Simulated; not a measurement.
**TiC: random displacements**

The task, for TiC: compute energies and forces of randomly disturbed cells.

Computed with an electronic-structure code (DFT PBE, scalar-relativistic, plane waves, PAW, unless a step's input says otherwise).

2 further runs of the same task are left out: 1 that didn't finish, 1 set aside as unsound or not needed. Runs told in other sessions of the task aren't counted.

### 1 The structure to begin with

The structure is cubic, space group Fm-3m (No. 225). The conventional cell has a = 4.333 Å, b = 4.333 Å, c = 4.333 Å, α = 90.00°, β = 90.00°, γ = 90.00°. Ti (site symmetry m-3m) is surrounded by 6 C at 2.17 Å. C (site symmetry m-3m) is surrounded by 6 Ti at 2.17 Å.

Coordinates:

```cif
data_structure
_symmetry_space_group_name_H-M 'Fm-3m'
_symmetry_Int_Tables_number 225
_cell_length_a 4.3329
_cell_length_b 4.3329
_cell_length_c 4.3329
_cell_angle_alpha 90.000
_cell_angle_beta 90.000
_cell_angle_gamma 90.000
_cell_volume 81.35
loop_
_atom_site_label
_atom_site_type_symbol
_atom_site_symmetry_multiplicity
_atom_site_Wyckoff_symbol
_atom_site_fract_x
_atom_site_fract_y
_atom_site_fract_z
_atom_site_occupancy
Ti1 Ti 4 a 0.00000 0.00000 0.00000 1
C1 C 4 b 0.00000 0.00000 0.50000 1
```

It is built from the cell relaxed beforehand with the same method (10.17 Å³/atom).

### 2 The reference cell

The cell is repeated 4 times, 8 atoms in all. The reference gives a free energy of -11009.0945 eV, pressure 0.01 GPa, largest force 0.000 eV/Å and gap on the mesh none (metal). It was computed beforehand with the settings of the runs below.

### 3 Setting up random displacements

All atoms are moved at random with no net shift, in some cells together with a random strain.

### 4 Point rms move = 0.103 Å

Input file input.yaml:

```yaml
crystal:
  lattice:
    - [4.4969960177, -0.134822386, -0.1486740613]
    - [0.134822386, -4.2254191652, 0.0179471267]
    - [0.1486740613, 0.0179471267, -4.3173403791]
  atoms:
    - { symbol: Ti, position: [0.003449905, 0.5065016646, 0.525472429] }
    - { symbol: Ti, position: [0.4849988312, 0.0083020291, 0.5220697816] }
    - { symbol: Ti, position: [0.4889370826, 0.4985792432, -0.0009203115] }
    - { symbol: Ti, position: [0.0133819519, 0.9919153023, 0.9826613475] }
    - { symbol: C, position: [0.5206772601, 0.0037186807, -0.0132037439] }
    - { symbol: C, position: [-0.00218534, 0.4866695868, -0.0041985665] }
    - { symbol: C, position: [-0.0242631424, 0.0203782508, 0.4958610819] }
    - { symbol: C, position: [0.5150034516, 0.4839352426, 0.4922579819] }
basis:
  ecutwfc: 420
kpoints:
  mp_grid: { grid: [14, 14, 14] }
hamiltonian:
  xc: pbe
scf:
  occupations: { method: gaussian, width: 0.15 }
output:
  forces: true
  stress: true
  eigenvalues: true
```

On the command line:

```bash
> dft run input.yaml --threads 2 --pin off --max-ram 5120MiB --backend cpu --events-out ev --progress --plain --runs-dir out
```

Output, shortened:

```text
Warning: RAYON_NUM_THREADS=2 ignored (pool sized by the plan → 2); use --threads N
[...]
Pseudopotentials: kind: paw
Pseudopotential: Ti, paw, valence charge 12, recommended cutoff 420 eV (normal), Ti.paw
Pseudopotential: C, paw, valence charge 4, recommended cutoff 420 eV (normal), C.paw
Functional definition: PBE
[...]
Crystal: 8 atoms, lattice volume = 81.863 Å³
Basis set: ecut = 420 eV, 1587 PW (Γ), exchange–correlation on 64×60×60 points (8 copies of the dense FFT grid, shifted against one another)
Bands: 40, of which v1, the nominal top of the filled ones, is band 32 counted from 1 (31 counted from 0)
Symmetry: 1 space group operations
Space group: P1 (ITA 1), of the structure as read, at distance tolerance 4.3e-5 Å
k-points: 1376 of 2744 (time reversal used)
[...]
SCF iter   1: F=—  HF=-11007.785859 eV  |F-HF|=—  |Δ(HF+E_count)|=         —  Δρ=4.87e-3  dr2=1.77e-2  ethr=1.77e-3  ⟨swp⟩=4.0  Hψ=200816  notcnv=0
[...]
SCF iter   6: F=-11007.782774 eV  HF=-11007.782774 eV  |F-HF|=2.35e-8  |Δ(HF+E_count)|=   2.40e-8  Δρ=6.67e-6  dr2=4.32e-8  ethr=1.56e-10  ⟨swp⟩=8.1  Hψ=202292  notcnv=0
[...]
SCF converged after 6 iterations
Free energy (F): -11007.782774 eV
[...]
E sigma→0 (E₀):  -11007.776011 eV
Entropy (-TS):   -0.013526 eV (-1.691 meV/atom)
Fermi energy:    14.616898 eV
[...]
--- Forces (eV/Å), atoms counted from 1 ---
  atom   1  Ti    -0.67651232     0.13179753     2.27409063
  atom   2  Ti     1.54389895     0.96754423     2.34296392
  atom   3  Ti     0.83990856     0.02533747    -0.39571616
  atom   4  Ti    -1.50787250    -0.70971493    -1.79755555
  atom   5  C     -1.20750067     0.49020843    -1.04122375
  atom   6  C      0.48402512    -0.80836999    -0.57485425
  atom   7  C      1.43094699     1.19642771    -0.26728457
  atom   8  C     -0.90688181    -1.29322662    -0.54038854
[...]
--- Stress (GPa, compression-positive) ---
      -10.697796       9.128103      10.781771
        9.128101      12.903333       1.030610
       10.781772       1.030610       5.505729
  P = ⅓ Tr σ = 2.5704 GPa (25.704 kbar)
--- Band table (eV; the first three rows and the last of 1376) ---
[...]
```

Run time: 1.7 min. Hardware: 2 threads of Intel Xeon Platinum 8488C (Sapphire Rapids), shared host; peak memory 3.1 GiB.

### 5 rms move = 0.182 Å

Input file input.yaml:

```yaml
crystal:
  lattice:
    - [4.4340807166, 0.0435924484, 0.1827773436]
    - [-0.0435924484, -4.5049127638, -0.1843635339]
    - [-0.1827773436, -0.1843635339, -4.3456465618]
  atoms:
    - { symbol: Ti, position: [-0.0593092369, 0.5248556952, 0.5074372866] }
    - { symbol: Ti, position: [0.5145549614, 0.0407231181, 0.4947582383] }
    - { symbol: Ti, position: [0.5017723034, 0.4946676706, 0.0031952426] }
    - { symbol: Ti, position: [0.0409437895, 0.9562642052, 0.9912025529] }
    - { symbol: C, position: [0.5182927146, -0.0051009092, 0.0026478793] }
    - { symbol: C, position: [-0.0244041977, 0.4719082149, -0.0181056119] }
    - { symbol: C, position: [0.0259269569, 0.0030565057, 0.4886964266] }
    - { symbol: C, position: [0.4822227089, 0.5136254995, 0.5301679856] }
basis:
  ecutwfc: 420
kpoints:
  mp_grid: { grid: [14, 14, 14] }
hamiltonian:
  xc: pbe
scf:
  occupations: { method: gaussian, width: 0.15 }
output:
  forces: true
  stress: true
  eigenvalues: true
  write_density: true
  write_potential: true
  elf: true
  volumetric_format: npy
```

On the command line:

```bash
> dft run input.yaml --threads 2 --pin off --max-ram 5120MiB --backend cpu --events-out ev --progress --plain --runs-dir out
```

Output, shortened:

```text
Warning: RAYON_NUM_THREADS=2 ignored (pool sized by the plan → 2); use --threads N
[...]
[... 4 set-up lines as earlier in the session ...]
[...]
Crystal: 8 atoms, lattice volume = 86.498 Å³
Basis set: ecut = 420 eV, 1683 PW (Γ), exchange–correlation on 60×64×60 points (8 copies of the dense FFT grid, shifted against one another)
Bands: 40, of which v1, the nominal top of the filled ones, is band 32 counted from 1 (31 counted from 0)
[... 1 set-up line as earlier in the session ...]
Space group: P1 (ITA 1), of the structure as read, at distance tolerance 4.4e-5 Å
k-points: 1376 of 2744 (time reversal used)
[...]
SCF converged after 7 iterations
Free energy (F): -11006.733899 eV
[...]
E sigma→0 (E₀):  -11006.726736 eV
Entropy (-TS):   -0.014327 eV (-1.791 meV/atom)
Fermi energy:    13.736415 eV
[...]
--- Forces (eV/Å), atoms counted from 1 ---
  atom   1  Ti     3.17664152     0.95566239    -0.42529024
  atom   2  Ti    -0.88590810     1.98728103    -1.08136316
  atom   3  Ti    -0.58795866    -0.40384252     1.23170172
  atom   4  Ti    -1.63839493    -1.96654780     0.17506256
  atom   5  C     -0.41979994     0.07666036     0.10561184
  atom   6  C      0.95775662    -1.33612848    -1.08384597
  atom   7  C     -0.86243693     0.27697463    -0.39829621
  atom   8  C      0.26009300     0.40992315     1.47642005
[...]
--- Stress (GPa, compression-positive) ---
       -9.750270      -5.068942     -12.167728
       -5.068942     -12.525713     -10.288249
      -12.167728     -10.288250      -1.307945
  P = ⅓ Tr σ = -7.8613 GPa (-78.613 kbar)
--- Band table (eV; the first three rows and the last of 1376) ---
[...]
```

Run time: 2.9 min. Hardware: 2 threads of Intel Xeon Platinum 8488C (Sapphire Rapids), shared host; peak memory 3.2 GiB.

Density in a lattice plane of the grid's cell (edges 4.44 and 4.35 Å, at 0.495 of the third edge), which holds Ti and C.

Ten even steps from ' ' (0.15 e/Å³) to '@' (9.94 e/Å³):
```
......          ..--**%%@@%%**--..        ......
....              ::--++++++--..          ......
..                  ..::::::..              ....
                                                
                                                
                                              ..
::..                  ......              ..::--
++--..            ............        ..::==****
%%++::            ............        ..==##@@@@
%%++::            ............        ::++%%@@@@
**==..              ..........        ..==**%%%%
--..                    ..            ..::==++++
..                                        ..::..
                                                
                                                
                                                
                    ..::::::..                  
..                ..--++****==::              ..
......          ..--**%%@@%%**--..        ......
......          ..==##@@@@@@##==..        ......
```
Columns run along the first of these edges and rows up along the second, over one cell in 24 and 20 even steps from the bottom left corner. Atoms in the plane (fractional): Ti at (0.94, 0.51), Ti at (0.50, 0.00), C at (0.98, 0.98), C at (0.48, 0.53).

ELF in the same plane.

Ten even steps from ' ' (0.02) to '@' (0.82):
```
..++%%@@@@++::::++##**--::==**##==::==%%@@%%==..
**%%@@@@%%++::..--**####**##**++::::++%%@@@@##++
@@@@@@@@##==......--++****++==::..::++##@@@@@@@@
%%%%##**++--::....::::------::....::==**####%%%%
====----::::::----====++++++++====--------======
--::......::--**##%%%%%%%%%%%%##**==::....::--==
**++--..  ::++%%@@@@@@@@%%@@@@@@##==....--++**##
**##++::..::**@@@@@@##++==**%%@@##==::--**##****
==####==..--**@@@@%%==....--##@@##==--++##++::::
--##%%==..--##@@@@%%==....==##@@##==--**##==..  
**##**--..--**@@@@%%##++**##@@@@**----++##++----
##**--....::**%%@@@@@@@@@@@@@@%%**--::--**######
++--..  ..::==**%%%%@@@@@@@@%%##++::..::--++****
::........::--==++**********++++==::......::--::
----------::::::::::::::::::::::::::::::::::----
######**++--::..  ..::--====--......::==++**####
@@@@@@%%##==::....::++**####**==::..--**%%@@@@@@
%%%%@@@@%%++::..--++####****##**==::--##@@@@@@%%
==**%%@@@@**::::++##**--::--++##++--==##@@@@##==
..==%%@@@@**::--**##++..  ..++##++--==%%@@%%==..
```
Columns run along the first of these edges and rows up along the second, over one cell in 24 and 20 even steps from the bottom left corner. Atoms in the plane (fractional): Ti at (0.94, 0.51), Ti at (0.50, 0.00), C at (0.98, 0.98), C at (0.48, 0.53).

Both are smooth fields of the valence electrons: close to the nuclei they are not physical.

The highest ELF values outside the cores: 0.83 on the C–Ti line, 0.8 Å from C; 0.83 in the shell around C, 0.7 Å from C; 0.83 beside C, off the lines to its neighbours, 0.7 Å from C.

### 6 All points together

All points in order; energies are free energies above the reference cell:

```csv
rms move (Å),ΔE (meV/atom),largest force (eV/Å),shortest distance (Å),pressure (GPa)
0.000,0.0,0.00,2.17,0.0
0.103,164.0,2.97,2.02,2.6
0.182,295.1,3.34,2.04,-7.9
```

### 7 Results

```
      quantity                                     value
costliest cell  295.1 meV/atom at an rms move of 0.182 Å
```

In words: The cost runs from 164.0 to 295.1 meV/atom. Energy over the square of the rms move lies between 8.9 and 15.4 eV/Å² per atom; a harmonic solid under isotropic random moves would keep it roughly constant, while strain and close contacts change it.
